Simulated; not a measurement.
**La3In: stress in a strained cell**

Aim: deform La3In (zz strain of -1 %) and compute stress, forces and field gradients with LAPW, PAW and all-electron datasets made for the crystal.

Method: DFT PBEsol, scalar-relativistic.

## (1) Starting point

It takes space group Pm-3m (No. 221, cubic). Conventional cell: a = 5.085 Å, b = 5.085 Å, c = 5.085 Å, α = 90.00°, β = 90.00°, γ = 90.00°. Around La (site symmetry 4/mmm) lie 8 La at 3.60 Å and 4 In at 3.60 Å. In (site symmetry m-3m) has 12 La at 3.60 Å in its first shell of neighbours.

As a file:

```xyz
4
Lattice="5.0854 0.0000 0.0000 0.0000 5.0854 0.0000 0.0000 0.0000 5.0854" Properties=species:S:1:pos:R:3 pbc="T T T"
La    0.0000    2.5427    2.5427
La    2.5427    0.0000    2.5427
La    2.5427    2.5427    0.0000
In    0.0000    0.0000    0.0000
```

Atoms are numbered in the order of the input: La1, La2, La3, In4.

## (2) After the deformation

Space group Pm-3m before, P4/mmm after.

## (3) LAPW, all electrons

input.yaml reads:

```yaml
crystal:
  lattice:
    - [5.0854, 0.0, 0.0]
    - [0.0, 5.0854, 0.0]
    - [0.0, 0.0, 5.034546]
  atoms:
    - { symbol: La, position: [0.0, 0.5, 0.5] }
    - { symbol: La, position: [0.5, 0.0, 0.5] }
    - { symbol: La, position: [0.5, 0.5, 0.0] }
    - { symbol: In, position: [0.0, 0.0, 0.0] }
kpoints:
  mp_grid: { grid: [7, 7, 7] }
  band_path:
    path:
      - [0.0, 0.0, 0.0]
      - [0.0, 0.5, 0.0]
      - [0.5, 0.5, 0.0]
      - [0.0, 0.0, 0.0]
      - [0.0, 0.0, 0.5]
      - [0.0, 0.5, 0.5]
      - [0.5, 0.5, 0.5]
      - [0.0, 0.0, 0.5]
      - [0.0, 0.5, 0.0]
    npoints: 5
scf:
  occupations: { method: fermi_dirac, width: 0.05 }
hamiltonian:
  xc: pbesol
  pseudopotentials: { kind: all_electron, lapw: { basis_error: 0.001 } }
output:
  forces: true
  stress: true
  eigenvalues: true
```

On the command line:

```
> dft run input.yaml --threads 1 --pin off --max-ram 4096MiB --backend cpu --events-out ev --progress --plain --runs-dir out
```

Output (excerpt; [...] marks lines left out):

```text
LAPW: plane waves up to 5.943 Å⁻¹, error target 1.0e-3 eV per atom; small_component_spin mean_spin; In in spheres of 1.814 Å, 21 of its electrons in bands, Dirac shells []; La in spheres of 1.763 Å, 27 of its electrons in bands, Dirac shells []
[...]
Pseudopotentials: kind: all_electron
Pseudopotential: La, LAPW, valence charge 27, Koelling and Harmon's equation, gaussian nucleus
Pseudopotential: In, LAPW, valence charge 21, Koelling and Harmon's equation, gaussian nucleus
Functional definition: PBEsol
[...]
Crystal: 4 atoms, lattice volume = 130.200 Å³
Basis set: ecut = 134.55042699234292 eV, 461 PW (Γ), exchange–correlation at level 2
Bands: 62, of which v1, the nominal top of the filled ones, is band 51 counted from 1 (50 counted from 0)
Symmetry: 16 space group operations
Space group: P4/mmm (ITA 123), of the structure as read, at distance tolerance 5.1e-5 Å
k-points: 40 of 343
[...]
SCF iter   1: F=—  HF=-853033.332985 eV  |F-HF|=—  |Δ(HF+E_count)|=         —  Δρ=9.28e-3  dr2=5.11e-1  ethr=5.00e-4  ⟨swp⟩=3.1  Hψ=16339  notcnv=0
[...]
the basis was enlarged: its passes take 268.6 KiB over the memory plan, 1 of 1 planned eigensolver slots
[...]
SCF iter  11: F=-853033.065898 eV  HF=-853033.065899 eV  |F-HF|=2.15e-8  |Δ(HF+E_count)|=   1.93e-7  Δρ=2.93e-6  dr2=2.55e-8  ethr=2.61e-11  ⟨swp⟩=3.0  Hψ=13383  notcnv=0
[...]
NSCF: frozen V_eff on 41 k-points
SCF converged after 11 iterations
Free energy (F): -853033.065898 eV
[...]
E sigma→0 (E₀):  -853033.041832 eV
Entropy (-TS):   -0.048133 eV (-12.033 meV/atom)
Fermi energy:    14.549433 eV
[...]
--- Forces (eV/Å), atoms counted from 1 ---
  atom   1  La    -0.00000000     0.00000000     0.00000000
  atom   2  La    -0.00000000     0.00000000     0.00000000
  atom   3  La     0.00000000     0.00000000     0.00000000
  atom   4  In     0.00000000     0.00000000     0.00000000
[...]
--- Stress (GPa, compression-positive) ---
       -2.380356       0.000000       0.000000
        0.000000      -2.380356       0.000000
        0.000000       0.000000      -2.117085
  P = ⅓ Tr σ = -2.2926 GPa (-22.926 kbar)
--- Band table (eV; the first three rows and the last of 40) ---
[...]
```

It took 35 s on 1 thread of Intel Xeon 6975P-C (Granite Rapids), shared host; peak memory 0.56 GiB.

Read from it: pressure -2.29 GPa; no gap.

## (4) Frozen-core PAW

input.yaml reads:

```yaml
crystal:
  lattice:
    - [5.0854, 0.0, 0.0]
    - [0.0, 5.0854, 0.0]
    - [0.0, 0.0, 5.034546]
  atoms:
    - { symbol: La, position: [0.0, 0.5, 0.5] }
    - { symbol: La, position: [0.5, 0.0, 0.5] }
    - { symbol: La, position: [0.5, 0.5, 0.0] }
    - { symbol: In, position: [0.0, 0.0, 0.0] }
kpoints:
  mp_grid: { grid: [7, 7, 7] }
scf:
  occupations: { method: fermi_dirac, width: 0.05 }
hamiltonian:
  xc: pbesol
  pseudopotentials: { kind: paw }
output:
  forces: true
  stress: true
  eigenvalues: true
  efg: { contact_densities: true }
```

On the command line:

```
> dft run input.yaml --threads 1 --pin off --max-ram 4096MiB --backend cpu --events-out ev --progress --plain --runs-dir out
```

Output (excerpt; [...] marks lines left out):

```text
In, La: output.efg is read without spin–orbit coupling, which moves field gradients at and beside such atoms by some per cent and up to a factor of two; PAW files take it under magnetization.noncollinear and magnetization.spin_orbit
[...]
Pseudopotentials: kind: paw
Pseudopotential: La, paw, valence charge 11, recommended cutoff 420 eV (normal)
Pseudopotential: In, paw, valence charge 13, recommended cutoff 420 eV (normal)
[... 1 set-up line as earlier in the session ...]
[...]
Crystal: 4 atoms, lattice volume = 130.200 Å³
Basis set: ecut = 420 eV, 2537 PW (Γ), exchange–correlation on 72×72×72 points (8 copies of the dense FFT grid, shifted against one another)
Bands: 28, of which v1, the nominal top of the filled ones, is band 23 counted from 1 (22 counted from 0)
[... 2 set-up lines as earlier in the session ...]
k-points: 40 of 343
[...]
--- Stress (GPa, compression-positive) ---
       -2.410681       0.000000       0.000000
        0.000000      -2.410681       0.000000
        0.000000       0.000000      -2.146855
  P = ⅓ Tr σ = -2.3227 GPa (-23.227 kbar)
--- PAW observables at the nuclei: V_zz in 10²¹ V/m², potentials from the cell's mean, atoms counted from 1 ---
  atom   1  La V_zz =   +13.395130   η = 0.0347   by run symmetry: allowed
            electrostatic potential = -9876.751526 V   contact ρ = 2244056.821649 e/Å³
  atom   2  La V_zz =   +13.395130   η = 0.0347   by run symmetry: allowed
            electrostatic potential = -9876.751526 V   contact ρ = 2244056.821649 e/Å³
  atom   3  La V_zz =   +12.411135   η = 0.0000   by run symmetry: allowed
            electrostatic potential = -9876.753188 V   contact ρ = 2244056.664456 e/Å³
  atom   4  In V_zz =    -0.364087   η = 0.0000   by run symmetry: allowed
            electrostatic potential = -7941.967192 V   contact ρ = 1131380.233280 e/Å³
--- Band table (eV; the first three rows and the last of 40) ---
[...]
```

Run time: 8.4 s. Hardware: 1 thread of Intel Xeon 6975P-C (Granite Rapids), shared host; peak memory 0.57 GiB.

This run gives: pressure -2.32 GPa; no gap; Vzz La1 13.40 (η = 0.03), La3 12.41 (η = 0.00), In4 -0.36 (η = 0.00) (10²¹ V/m²).

## (5) Datasets made for this crystal

input.yaml, as its differences from that of step 4:

```diff
@@ -16,3 +16,3 @@
   xc: pbesol
-  pseudopotentials: { kind: paw }
+  pseudopotentials: { kind: all_electron, datasets: crystal }
 output:
```

On the command line:

```
> dft run input.yaml --threads 1 --pin off --max-ram 4096MiB --backend cpu --events-out ev --progress --plain --runs-dir out
```

Output (excerpt; [...] marks lines left out):

```text
[...]
band count auto-derived: 61 (N_el = 46.0; filled up to band 23; 28 by the electrons, moments and atoms)
In, La: output.efg is read without spin–orbit coupling, which moves field gradients at and beside such atoms by some per cent and up to a factor of two; PAW files take it under magnetization.noncollinear and magnetization.spin_orbit
[...]
[... 1 set-up line as earlier in the session ...]
Pseudopotential: La, paw, valence charge 11, recommended cutoff 260 eV (normal), Koelling and Harmon's equation, gaussian nucleus
Pseudopotential: In, paw, valence charge 13, recommended cutoff 260 eV (normal), Koelling and Harmon's equation, gaussian nucleus
[... 1 set-up line as earlier in the session ...]
[...]
Crystal: 4 atoms, lattice volume = 130.200 Å³
Basis set: ecut = 260 eV, 1229 PW (Γ), exchange–correlation on 54×54×54 points (8 copies of the dense FFT grid, shifted against one another)
[...]
--- Stress (GPa, compression-positive) ---
       -2.380678       0.000000       0.000000
        0.000000      -2.380678       0.000000
        0.000000       0.000000      -2.117404
  P = ⅓ Tr σ = -2.2929 GPa (-22.929 kbar)
--- PAW observables at the nuclei: V_zz in 10²¹ V/m², potentials from the cell's mean, atoms counted from 1 ---
  atom   1  La V_zz =   +13.426669   η = 0.0347   by run symmetry: allowed
            electrostatic potential = -9874.645485 V   contact ρ = 2243605.346137 e/Å³
  atom   2  La V_zz =   +13.426669   η = 0.0347   by run symmetry: allowed
            electrostatic potential = -9874.645485 V   contact ρ = 2243605.346150 e/Å³
  atom   3  La V_zz =   +12.430412   η = 0.0000   by run symmetry: allowed
            electrostatic potential = -9874.644330 V   contact ρ = 2243605.194635 e/Å³
  atom   4  In V_zz =    -0.366586   η = 0.0000   by run symmetry: allowed
            electrostatic potential = -7940.106561 V   contact ρ = 1131310.336433 e/Å³
--- Band table (eV; the first three rows and the last of 40) ---
[...]
```

It took 26 s on 1 thread of Intel Xeon 6975P-C (Granite Rapids), shared host; peak memory 0.96 GiB.

This run gives: pressure -2.29 GPa; no gap; Vzz La1 13.43 (η = 0.03), La3 12.43 (η = 0.00), In4 -0.37 (η = 0.00) (10²¹ V/m²).

## (6) Side by side

Stress (GPa, compression positive):

| method | xx | yy | zz | yz | xz | xy |
| --- | --- | --- | --- | --- | --- | --- |
| LAPW | -2.38 | -2.38 | -2.12 | 0.00 | 0.00 | 0.00 |
| PAW | -2.41 | -2.41 | -2.15 | 0.00 | 0.00 | 0.00 |
| crystal datasets | -2.38 | -2.38 | -2.12 | 0.00 | 0.00 | 0.00 |

| method | pressure (GPa) | Vzz La1 (10²¹ V/m²) | Vzz La3 (10²¹ V/m²) | Vzz In4 (10²¹ V/m²) | SCF cycles, by the record's count |
| --- | --- | --- | --- | --- | --- |
| LAPW | -2.29 | – | – | – | 11 |
| PAW | -2.32 | 13.40 | 12.41 | -0.36 | 7 |
| crystal datasets | -2.29 | 13.43 | 12.43 | -0.37 | 9 |

## (7) Summary of results

```
                                 quantity                                              value
                                 pressure  LAPW -2.29, PAW -2.32, crystal datasets -2.29 GPa
largest shear or deviatoric stress (LAPW)                                           0.18 GPa
```

In words: The largest part of the stress beyond the pressure is 0.18 GPa in size, in the zz component; the atoms are carried along and not relaxed. No run of the undeformed cell stands beside it, so pressure and stress hold what the given cell had before the change, as far as its symmetry allows. PAW: stress within 0.04 GPa of LAPW. Crystal datasets: stress within 0.01 GPa of LAPW. Spin-orbit coupling is left out, though the cell holds La; in elements this heavy it can shift bands and gaps by tenths of an eV.
